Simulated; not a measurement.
# B4C: what a guessed cell relaxes into

The task: take a trial cell of B4C to zero force and stress.

Program: an electronic-structure code. Level of theory: DFT PBE, scalar-relativistic, plane waves, PAW. These are calculated values, not measurements.

## (1) Starting point

The structure is cubic, space group Pm-3m (No. 221). Conventional cell: a = 3.390 Å, b = 3.390 Å, c = 3.390 Å, α = 90.00°, β = 90.00°, γ = 90.00°. B (site symmetry 4/mmm) is surrounded by 2 C at 1.69 Å. B (site symmetry m-3m) has 12 B at 2.40 Å as nearest neighbours. Around C (site symmetry m-3m) lie 6 B at 1.69 Å.

Structure file:

```
B C
1.0
     3.38991    0.00000    0.00000
     0.00000    3.38991    0.00000
     0.00000    0.00000    3.38991
B C
4 1
Direct
  0.00000 0.50000 0.50000
  0.50000 0.50000 0.00000
  0.50000 0.00000 0.50000
  0.00000 0.00000 0.00000
  0.50000 0.50000 0.50000
```

A structure generator made this guess: species swapped into a database cell of Fe4N (Pm-3m, No. 221), with B on the Fe sites and C on the N sites. The dimensions are guesses.

## (2) A first look at the guess

input.yaml

```yaml
crystal:
  lattice:
    - [3.38991257, 0.0, 0.0]
    - [0.0, 3.38991257, 0.0]
    - [0.0, 0.0, 3.38991257]
  atoms:
    - { symbol: B, position: [0.0, 0.5, 0.5] }
    - { symbol: B, position: [0.5, 0.5, 0.0] }
    - { symbol: B, position: [0.5, 0.0, 0.5] }
    - { symbol: B, position: [0.0, 0.0, 0.0] }
    - { symbol: C, position: [0.5, 0.5, 0.5] }
basis:
  ecutwfc: 420
kpoints:
  mp_grid: { grid: [6, 6, 6] }
hamiltonian:
  xc: pbe
scf:
  occupations: { method: gaussian, width: 0.1 }
  lower_state_search: "off"
output:
  forces: true
  stress: true
  eigenvalues: true
```

Command:

```
$ dft run input.yaml --threads 1 --pin off --max-ram 2560MiB --backend cpu --events-out ev --progress --plain --runs-dir out
```

Standard output (excerpt; [...] marks lines left out):

```text
[...]
SCF converged after 7 iterations
Free energy (F): -864.186295 eV
[...]
E sigma→0 (E₀):  -864.176406 eV
Entropy (-TS):   -0.019777 eV (-3.955 meV/atom)
Fermi energy:    9.777093 eV
[...]
--- Forces (eV/Å), atoms counted from 1 ---
  atom   1  B      0.00000000    -0.00000000     0.00000000
  atom   2  B      0.00000000     0.00000000     0.00000000
  atom   3  B     -0.00000000     0.00000000     0.00000000
  atom   4  B     -0.00000000    -0.00000000    -0.00000000
  atom   5  C      0.00000000    -0.00000000     0.00000000
[...]
--- Stress (GPa, compression-positive) ---
      -14.886583      -0.000000      -0.000000
        0.000000     -14.886583       0.000000
        0.000000       0.000000     -14.886583
  P = ⅓ Tr σ = -14.8866 GPa (-148.866 kbar)
--- Band table (eV; the first three rows and the last of 20) ---
  k-point 0: bands = ["-7.8028", "1.2049", "1.2049", "1.2049", "3.5570", "7.3925", "7.3925", "10.2798", "10.2798", "10.2798", "13.4999", "13.4999", "13.4999"]
[...]
```

Wall time 0.43 s (1 thread of AMD EPYC 9R45 (Zen 5), shared host); peak memory 0.31 GiB.

From the probe: pressure -14.9 GPa, largest force 0.00 eV/Å, gap on this mesh none (metal). A guess like this is first relaxed loosely on the coarse mesh.

## (3) Spin check on a coarse mesh

input.yaml: that of step 2 with these lines changed.

```diff
@@ -10,3 +10,3 @@
     - { symbol: B, position: [0.0, 0.0, 0.0] }
-    - { symbol: C, position: [0.5, 0.5, 0.5] }
+    - { symbol: C, position: [0.5, 0.5, 0.5], spin: 1.0 }
 basis:
@@ -24 +24,4 @@
   eigenvalues: true
+  populations: true
+magnetization:
+  spin_polarized: true
```

Command:

```
$ dft run input.yaml --threads 1 --pin off --max-ram 2560MiB --backend cpu --events-out ev --progress --plain --runs-dir out
```

Standard output (excerpt; [...] marks lines left out):

```text
[...]
SCF converged after 17 iterations
Magnetization: -0.0000 μB (8.0000 up, 8.0000 down)
Absolute magnetization: 0.0000 μB (∫|ρ↑−ρ↓|, with the PAW one-centre terms)
Spin contamination: 0.0000 ħ² per cell (⟨S²⟩ above its minimum at these occupations)
Per-site moments (μB) at R_I (Å): [(-1.2960868523515112e-7, 0.6991694675625), (-1.2960868522866703e-7, 0.6991694675625), (-1.296086852077404e-7, 0.6991694675625), (-5.336927801454124e-7, 0.9887749434240632), (-1.7278596426016071e-7, 0.6991694675625)]
Free energy (F): -864.186295 eV
[...]
E sigma→0 (E₀):  -864.176406 eV
Entropy (-TS):   -0.019777 eV (-3.955 meV/atom)
Fermi energy:    9.777097 eV
[...]
--- Forces (eV/Å), atoms counted from 1 ---
  atom   1  B      0.00000000     0.00000000     0.00000000
  atom   2  B      0.00000000    -0.00000000    -0.00000000
  atom   3  B     -0.00000000    -0.00000000    -0.00000000
  atom   4  B     -0.00000000     0.00000000     0.00000000
  atom   5  C      0.00000000     0.00000000     0.00000000
[...]
--- Stress (GPa, compression-positive) ---
      -14.886874      -0.000000      -0.000000
        0.000000     -14.886874       0.000000
        0.000000       0.000000     -14.886874
  P = ⅓ Tr σ = -14.8869 GPa (-148.869 kbar)
--- Band table (eV; the first three rows and the last of 40) ---
  k-point 0 ↑: bands = ["-7.8027", "1.2049", "1.2049", "1.2049", "3.5569", "7.3926", "7.3926", "10.2798", "10.2798", "10.2798", "13.4999", "13.4999", "13.4999", "16.8944"]
[...]
--- Löwdin populations: 5 sites ---
  site symbol       q [e]    m [muB]
     0      B      2.7872    -0.0000
     1      B      2.7872    -0.0000
     2      B      2.7872    -0.0000
     3      B      3.2198    -0.0000
     4      C      4.3231    -0.0000
  spilling = 0.005965 (of n_electrons = 16.000000)
```

Run time: 1.3 s. Hardware: 1 thread of AMD EPYC 9R45 (Zen 5), shared host; peak memory 0.31 GiB.

Per atom:

```tsv
atom	Löwdin electrons
B1	2.79
B2	2.79
B3	2.79
B4	3.22
C5	4.32
```

The same cell is solved with trial moments on C. The largest site moment that stays is 0.00 μB and the cell's total 0.00 μB. The workflow keeps spin only above 0.25 μB on a site, so the next run goes without spin.

## (4) A loose first relaxation

input.yaml: that of step 3 with these lines changed.

```diff
@@ -10,3 +10,3 @@
     - { symbol: B, position: [0.0, 0.0, 0.0] }
-    - { symbol: C, position: [0.5, 0.5, 0.5], spin: 1.0 }
+    - { symbol: C, position: [0.5, 0.5, 0.5] }
 basis:
@@ -24,4 +24,6 @@
   eigenvalues: true
-  populations: true
-magnetization:
-  spin_polarized: true
+relax:
+  adjacent_minimum: "off"
+  f_tol: 0.04
+  max_steps: 70
+  cell: { stress_tol: 0.4 }
```

Command:

```
$ dft run input.yaml --threads 1 --pin off --max-ram 2560MiB --backend cpu --events-out ev --progress --plain --runs-dir out
```

Standard output:

```text
Warning: RAYON_NUM_THREADS=1 ignored (pool sized by the plan → 1); use --threads N
Engine: dft, x86_64-unknown-linux-gnu
Pseudopotentials: kind: paw
Pseudopotential: B, paw, valence charge 3, recommended cutoff 420 eV (normal), B.paw
Pseudopotential: C, paw, valence charge 4, recommended cutoff 420 eV (normal), C.paw
Functional definition: PBE
  parameter kappa = 0.804
  parameter beta = 0.06672455060314922
  exchange = pbe_x(kappa = kappa, mu = beta*pi^2/3)
  correlation = pbe_c(beta = beta)
Crystal: 5 atoms, lattice volume = 38.955 Å³
Basis set: ecut = 420 eV, 751 PW (Γ), exchange–correlation on 48×48×48 points (8 copies of the dense FFT grid, shifted against one another)
Bands: 13, of which v1, the nominal top of the filled ones, is band 8 counted from 1 (7 counted from 0)
Symmetry: 48 space group operations
Space group: Pm-3m (ITA 221), of the structure as read, at distance tolerance 3.4e-5 Å
k-points: 20 of 216
Non-local potential: B, projectors of the file, l = 0: 2, l = 1: 2, l = 2: 1
Non-local potential: C, projectors of the file, l = 0: 2, l = 1: 2, l = 2: 1
PAW form: soft (Blöchl's): semilocal exchange-correlation on the pseudo side does not see the compensation charge
PAW one-centre angular grid: B, 110 points (default); XC on 64 Gauss nodes
PAW one-centre angular grid: C, 110 points (default); XC on 64 Gauss nodes
Initial density: superposition of atomic densities (neutral atoms: chi_scale 0, normalization atom), corrected by the library's trained network
Initial wavefunctions: pseudopotential atomic-orbital guess
Functional: x = pbe(κ = 0.804, μ = 0.2195149727645171), c = pbe(β = 0.06672455060314922)
SCF iter   1: F=—  HF=-864.190764 eV  |F-HF|=—  |Δ(HF+E_count)|=         —  Δρ=6.80e-3  dr2=2.13e-2  ethr=1.77e-3  ⟨swp⟩=4.3  Hψ=1286  notcnv=0
preconditioner: auto → none  [metal: Δε(μ)=0.057 eV  Ē_g=9.956 eV  σ=0.100 eV  W_gap=0.31  n_scr=6 (ndim 8)  ℏωp=23.8 eV  f_vac=0.000  D(μ)=3.86/eV (n_scr^D=56)  sad-step TF]
SCF iter   2: F=—  HF=-864.186500 eV  |F-HF|=—  |Δ(HF+E_count)|=   4.26e-3  Δρ=2.76e-3  dr2=2.78e-3  ethr=1.33e-4  ⟨swp⟩=1.1  Hψ=435  notcnv=0
SCF iter   3: F=—  HF=-864.186332 eV  |F-HF|=—  |Δ(HF+E_count)|=   1.68e-4  Δρ=9.90e-4  dr2=4.21e-4  ethr=1.74e-5  ⟨swp⟩=2.6  Hψ=412  notcnv=0  defer=1
SCF iter   4: F=—  HF=-864.186413 eV  |F-HF|=—  |Δ(HF+E_count)|=   8.13e-5  Δρ=8.13e-4  dr2=5.69e-4  ethr=2.63e-6  ⟨swp⟩=2.4  Hψ=377  notcnv=0  defer=1
SCF iter   5: F=—  HF=-864.186310 eV  |F-HF|=—  |Δ(HF+E_count)|=   1.04e-4  Δρ=2.87e-4  dr2=6.80e-5  ethr=2.63e-6  ⟨swp⟩=2.0  Hψ=312  notcnv=0  defer=1
SCF iter   6: F=—  HF=-864.186295 eV  |F-HF|=—  |Δ(HF+E_count)|=   1.46e-5  Δρ=5.10e-5  dr2=2.34e-6  ethr=4.25e-7  ⟨swp⟩=2.0  Hψ=318  notcnv=0  defer=1
SCF iter   7: F=-864.186295 eV  HF=-864.186295 eV  |F-HF|=1.12e-8  |Δ(HF+E_count)|=   4.56e-7  Δρ=4.39e-6  dr2=1.43e-8  ethr=6.25e-10  ⟨swp⟩=4.5  Hψ=1117  notcnv=0
SCF 1 converged in 7 iterations: F = -864.186295 eV  dr2 = 1.43e-8
relax step   1: F+E_penalty+E_count = -864.18629459 eV  Δ(F+E_penalty+E_count) = +0.000e0 eV  max|allowed force component| = 2.912e-30 eV/Å  Δτ_max = 0.0000 Å  P = -14.887 GPa  Ω = 38.955 Å³  (7 SCF iters, dr2 threshold 1.00e-7 eV, accepted)
Crystal: 5 atoms, lattice volume = 37.062 Å³
Basis set: ecut = 420 eV, 739 PW (Γ), exchange–correlation on 48×48×48 points (8 copies of the dense FFT grid, shifted against one another)
Initial density: handed on by an earlier stage of this run
Initial wavefunctions: those handed on with the density
iter 1 solved again at ethr=2.26e-4 eV; its pass at ethr=3.10e-3 eV (dr2=3.61e-2 eV) is discarded
SCF iter   1: F=—  HF=-864.342566 eV  |F-HF|=—  |Δ(HF+E_count)|=         —  Δρ=9.41e-3  dr2=3.71e-2  ethr=2.26e-4  ⟨swp⟩=1.0  Hψ=1800  notcnv=0
preconditioner: auto → none  [metal: Δε(μ)=0.030 eV  Ē_g=10.288 eV  σ=0.100 eV  W_gap=0.17  n_scr=6 (ndim 8)  ℏωp=24.4 eV  f_vac=0.000  D(μ)=3.37/eV (n_scr^D=32)]
SCF iter   2: F=—  HF=-864.331933 eV  |F-HF|=—  |Δ(HF+E_count)|=   1.06e-2  Δρ=2.66e-3  dr2=2.56e-3  ethr=2.26e-4  ⟨swp⟩=2.0  Hψ=485  notcnv=0
SCF iter   3: F=—  HF=-864.331127 eV  |F-HF|=—  |Δ(HF+E_count)|=   8.06e-4  Δρ=6.18e-4  dr2=1.02e-4  ethr=1.60e-5  ⟨swp⟩=2.0  Hψ=396  notcnv=0
SCF iter   4: F=—  HF=-864.331122 eV  |F-HF|=—  |Δ(HF+E_count)|=   4.15e-6  Δρ=3.41e-4  dr2=6.49e-5  ethr=6.35e-7  ⟨swp⟩=2.6  Hψ=398  notcnv=0
SCF iter   5: F=-864.331108 eV  HF=-864.331108 eV  |F-HF|=2.23e-8  |Δ(HF+E_count)|=   1.47e-5  Δρ=3.98e-5  dr2=3.19e-7  ethr=3.12e-9  ⟨swp⟩=4.7  Hψ=1343  notcnv=0
SCF 2 converged in 5 iterations: F = -864.331108 eV  dr2 = 3.19e-7
relax step   2: F+E_penalty+E_count = -864.33110771 eV  Δ(F+E_penalty+E_count) = -1.448e-1 eV  max|allowed force component| = 1.992e-30 eV/Å  Δτ_max = 0.0000 Å  P = -8.409 GPa  Ω = 37.062 Å³  energy of the carried Pulay correction = +4.478e-3 eV  (5 SCF iters, dr2 threshold 5.00e-7 eV, accepted)
Crystal: 5 atoms, lattice volume = 34.865 Å³
Basis set: ecut = 420 eV, 691 PW (Γ), exchange–correlation on 48×48×48 points (8 copies of the dense FFT grid, shifted against one another)
iter 1 solved again at ethr=3.55e-4 eV; its pass at ethr=3.10e-3 eV (dr2=5.67e-2 eV) is discarded
SCF iter   1: F=—  HF=-864.401421 eV  |F-HF|=—  |Δ(HF+E_count)|=         —  Δρ=1.24e-2  dr2=5.93e-2  ethr=3.55e-4  ⟨swp⟩=1.0  Hψ=1775  notcnv=0
preconditioner: auto → none  [metal: Δε(μ)=0.066 eV  Ē_g=10.805 eV  σ=0.100 eV  W_gap=0.33  n_scr=6 (ndim 8)  ℏωp=25.2 eV  f_vac=0.000  D(μ)=3.41/eV (n_scr^D=32)]
SCF iter   2: F=—  HF=-864.384342 eV  |F-HF|=—  |Δ(HF+E_count)|=   1.71e-2  Δρ=3.59e-3  dr2=4.07e-3  ethr=3.55e-4  ⟨swp⟩=2.0  Hψ=507  notcnv=0
SCF iter   3: F=—  HF=-864.383038 eV  |F-HF|=—  |Δ(HF+E_count)|=   1.30e-3  Δρ=8.63e-4  dr2=1.58e-4  ethr=2.55e-5  ⟨swp⟩=2.1  Hψ=403  notcnv=0
SCF iter   4: F=—  HF=-864.383052 eV  |F-HF|=—  |Δ(HF+E_count)|=   1.47e-5  Δρ=5.65e-4  dr2=2.05e-4  ethr=9.87e-7  ⟨swp⟩=2.4  Hψ=405  notcnv=0
SCF iter   5: F=—  HF=-864.383004 eV  |F-HF|=—  |Δ(HF+E_count)|=   4.83e-5  Δρ=6.05e-5  dr2=7.59e-7  ethr=9.87e-7  ⟨swp⟩=2.0  Hψ=331  notcnv=0
SCF iter   6: F=-864.383004 eV  HF=-864.383004 eV  |F-HF|=5.48e-8  |Δ(HF+E_count)|=   6.55e-8  Δρ=1.62e-5  dr2=7.40e-8  ethr=3.12e-9  ⟨swp⟩=5.2  Hψ=1208  notcnv=0
SCF 3 converged in 6 iterations: F = -864.383004 eV  dr2 = 7.40e-8
relax step   3: F+E_penalty+E_count = -864.38300405 eV  Δ(F+E_penalty+E_count) = -5.190e-2 eV  max|allowed force component| = 1.295e-29 eV/Å  Δτ_max = 0.0000 Å  P = +1.957 GPa  Ω = 34.865 Å³  energy of the carried Pulay correction = +9.966e-3 eV  (6 SCF iters, dr2 threshold 5.00e-7 eV, accepted)
Crystal: 5 atoms, lattice volume = 35.260 Å³
iter 1 solved again at ethr=1.61e-5 eV; its pass at ethr=3.10e-3 eV (dr2=2.57e-3 eV) is discarded
SCF iter   1: F=—  HF=-864.385050 eV  |F-HF|=—  |Δ(HF+E_count)|=         —  Δρ=2.48e-3  dr2=2.40e-3  ethr=1.61e-5  ⟨swp⟩=1.0  Hψ=1548  notcnv=0
preconditioner: auto → none  [metal: Δε(μ)=0.054 eV  Ē_g=10.638 eV  σ=0.100 eV  W_gap=0.30  n_scr=6 (ndim 8)  ℏωp=25.0 eV  f_vac=0.000  D(μ)=3.45/eV (n_scr^D=32)]
SCF iter   2: F=—  HF=-864.384321 eV  |F-HF|=—  |Δ(HF+E_count)|=   7.28e-4  Δρ=6.47e-4  dr2=1.31e-4  ethr=1.50e-5  ⟨swp⟩=2.0  Hψ=399  notcnv=0
SCF iter   3: F=—  HF=-864.384291 eV  |F-HF|=—  |Δ(HF+E_count)|=   3.02e-5  Δρ=1.42e-4  dr2=3.98e-6  ethr=8.19e-7  ⟨swp⟩=2.0  Hψ=397  notcnv=0
SCF iter   4: F=—  HF=-864.384291 eV  |F-HF|=—  |Δ(HF+E_count)|=   3.86e-8  Δρ=9.05e-5  dr2=5.72e-6  ethr=3.12e-9  ⟨swp⟩=6.5  Hψ=1313  notcnv=0
SCF iter   5: F=-864.384290 eV  HF=-864.384290 eV  |F-HF|=3.72e-9  |Δ(HF+E_count)|=   1.37e-6  Δρ=9.83e-6  dr2=1.80e-8  ethr=3.12e-9  ⟨swp⟩=3.1  Hψ=986  notcnv=0
SCF 4 converged in 5 iterations: F = -864.384290 eV  dr2 = 1.80e-8
relax step   4: F+E_penalty+E_count = -864.38428953 eV  Δ(F+E_penalty+E_count) = -1.285e-3 eV  max|allowed force component| = 1.131e-30 eV/Å  Δτ_max = 0.0000 Å  P = -0.069 GPa  Ω = 35.260 Å³  energy of the carried Pulay correction = +8.956e-3 eV  (5 SCF iters, dr2 threshold 5.00e-7 eV, accepted)
Initial wavefunctions: pseudopotential atomic-orbital guess (no wavefunctions were taken with the density)
iter 1 solved again at ethr=3.86e-8 eV; its pass at ethr=3.10e-3 eV (dr2=6.18e-6 eV) is discarded
SCF iter   1: F=—  HF=-864.377841 eV  |F-HF|=—  |Δ(HF+E_count)|=         —  Δρ=3.39e-4  dr2=5.09e-6  ethr=3.86e-8  ⟨swp⟩=3.4  Hψ=2071  notcnv=0
preconditioner: auto → none  [metal: Δε(μ)=0.048 eV  Ē_g=10.648 eV  σ=0.100 eV  W_gap=0.26  n_scr=6 (ndim 8)  ℏωp=25.0 eV  f_vac=0.000  D(μ)=3.49/eV (n_scr^D=32)]
SCF iter   2: F=—  HF=-864.377864 eV  |F-HF|=—  |Δ(HF+E_count)|=   2.30e-5  Δρ=1.70e-4  dr2=1.23e-6  ethr=3.18e-8  ⟨swp⟩=2.2  Hψ=417  notcnv=0
SCF iter   3: F=—  HF=-864.377868 eV  |F-HF|=—  |Δ(HF+E_count)|=   4.39e-6  Δρ=4.30e-5  dr2=8.12e-7  ethr=7.67e-9  ⟨swp⟩=2.0  Hψ=416  notcnv=0
SCF iter   4: F=—  HF=-864.377868 eV  |F-HF|=—  |Δ(HF+E_count)|=   1.13e-7  Δρ=8.67e-6  dr2=2.22e-8  ethr=5.08e-9  ⟨swp⟩=2.4  Hψ=407  notcnv=0
SCF iter   5: F=-864.377868 eV  HF=-864.377868 eV  |F-HF|=1.93e-10  |Δ(HF+E_count)|=  2.07e-10  Δρ=3.12e-6  dr2=1.23e-9  ethr=2.00e-11  ⟨swp⟩=3.1  Hψ=988  notcnv=0
SCF 5 converged in 5 iterations: F = -864.377868 eV  dr2 = 1.23e-9
relax step   5: F+E_penalty+E_count = -864.37786809 eV  Δ(F+E_penalty+E_count) = +6.421e-3 eV  max|allowed force component| = 9.269e-31 eV/Å  Δτ_max = 0.0000 Å  P = -0.291 GPa  Ω = 35.260 Å³  stress off target by 2.91e-1 GPa  SCF on the basis re-selected at this cell (its energy is not comparable with the rows above)  (5 SCF iters)
basis re-selected at this cell: Δ(F+E_penalty+E_count) = +6.421e-3 eV, ΔP = -0.222 GPa vs the last step (what re-selecting the basis moved, of the pressure what is left beyond the Pulay correction that the steps carried, after the strain that the cell walked since its last selection, with what the two solves' SCF thresholds leave and, on support functions, any second-order correction that the steps lacked; it is no measure of the basis error at this ecutwfc). This SCF's stress stands 2.91e-1 GPa from its target on what of the cell is left free (relax.cell.stress_tol is 4.00e-1 GPa) and its largest allowed force component is 9.27e-31 eV/Å (relax.f_tol is 4.00e-2 eV/Å): within both
SCF converged after 5 iterations
Free energy (F): -864.377868 eV
Harris-Foulkes:  -864.377868 eV  (|F-HF|=1.93e-10)
Internal energy: -864.360439 eV  (E = F + TS)
E sigma→0 (E₀):  -864.369154 eV
Entropy (-TS):   -0.017429 eV (-3.486 meV/atom)
Fermi energy:    11.245790 eV
--- Per-component energies (eV) ---
  E_band       = 57.681507
  E_kinetic    = 272.575606
  E_local      = -148.934216  (includes V_loc(G=0)·N_el)
  E_nonlocal   = 76.234921
  E_hartree    = 41.275646
  E_xc         = -173.446646
  E_vxc        = -208.329885  (∫ρ·V_xc dr)
  E_paw        = -412.563984  (= ΣΔE_a)
  E_vpaw       = -16.416149  (= ΣTr[D̂ρ^β])
  E_aug_tail   = 0.000002  (compensation charges beyond the density's cutoff)
  E_ewald      = -519.501769
  E_smearing   = -0.017429  (= −TS)
  E_closure    = 0.000000  (closes the sum)
  Σ components = -864.377868   (vs F -864.377868, Δ=0.00e0)
--- Forces (eV/Å), atoms counted from 1 ---
  atom   1  B     -0.00000000     0.00000000    -0.00000000
  atom   2  B      0.00000000     0.00000000     0.00000000
  atom   3  B      0.00000000    -0.00000000     0.00000000
  atom   4  B     -0.00000000     0.00000000     0.00000000
  atom   5  C      0.00000000     0.00000000     0.00000000
  max |Σ_I F_I| component: 2.60e-30 eV/Å
--- Stress (GPa, compression-positive) ---
       -0.291373      -0.000000      -0.000000
       -0.000000      -0.291373       0.000000
       -0.000000       0.000000      -0.291373
  P = ⅓ Tr σ = -0.2914 GPa (-2.914 kbar)
--- Band table (eV; the first three rows and the last of 20) ---
  k-point 0: bands = ["-7.4612", "1.7915", "1.7915", "1.7915", "4.8846", "8.8841", "8.8841", "11.6622", "11.6622", "11.6622", "15.0636", "15.0636", "15.0636"]
  k-point 1: bands = ["-7.2334", "0.4015", "2.0042", "2.0042", "5.7716", "9.1265", "9.3616", "11.1807", "11.1807", "11.9534", "14.2860", "14.5624", "14.5624"]
  k-point 2: bands = ["-6.6495", "-1.5285", "2.5074", "2.5074", "6.7658", "9.0300", "9.8312", "9.8537", "9.8537", "12.7336", "14.3830", "14.6306", "14.6306"]
  k-point 19: bands = ["-4.7640", "1.2463", "1.2463", "1.2463", "3.9663", "3.9663", "3.9663", "6.4460", "17.0284", "17.0284", "19.2284", "19.2284", "19.2284"]
--- Relaxed structure (4 steps of the walk, 4 accepted, 1 SCFs on fresh bases) ---
  F+E_penalty+E_count = -864.37786809 eV   max|allowed force component| = 9.269e-31 eV/Å   (the final SCF, on the basis selected at the relaxed cell)
  cell:  # Å, volume = 35.2597 Å³
    - [3.2791357451285412, -1.5086451231033347e-33, -9.629649721936178e-34]
    - [-7.3827314534844035e-34, 3.2791357451285412, -6.419766481290786e-35]
    - [-5.7777898331617076e-34, -6.419766481290786e-35, 3.2791357451285412]
  atoms:
    - { symbol: B, position: [5.918078959176593e-37, 0.5, 0.5] }
    - { symbol: B, position: [0.5, 0.5, -5.622175011236136e-37] }
    - { symbol: B, position: [0.5, 4.142655271444193e-37, 0.5] }
    - { symbol: B, position: [1.1836157918435826e-36, -2.9590394798769363e-38, 3.2549434275543306e-37] }
    - { symbol: C, position: [0.5, 0.5, 0.5] }
```

Run time: 1.8 s. Hardware: 1 thread of AMD EPYC 9R45 (Zen 5), shared host; peak memory 0.32 GiB.

Relaxation path:

```
step  energy from step 1 (eV/cell)  largest force component (eV/Å)  pressure (GPa)  volume (Å³)
   1                        0.0000                          0.0000          -14.89        38.96
   2                       -0.1448                          0.0000           -8.41        37.06
   3                       -0.1967                          0.0000            1.96        34.86
   4                       -0.1980                          0.0000           -0.07        35.26
   5                       -0.1916                          0.0000           -0.29        35.26
```

Step 1 is the start. Step 5 repeats the geometry before it on a plane-wave basis chosen anew for that cell, so its energy need not be comparable with the rows above.

|  | before | after | change |
| --- | --- | --- | --- |
| a (Å) | 3.390 | 3.279 | -3.3 % |
| b (Å) | 3.390 | 3.279 | -3.3 % |
| c (Å) | 3.390 | 3.279 | -3.3 % |
| volume (Å³/atom) | 7.79 | 7.05 | -9.5 % |
| shortest distance (Å) | 1.695 | 1.640 | -3.3 % |
| space group (0.01 Å) | Pm-3m | Pm-3m | same |

Forces and stress were held to the start's 48 operations: a distortion of lower symmetry was not tested.

[end of part 1 of 2]
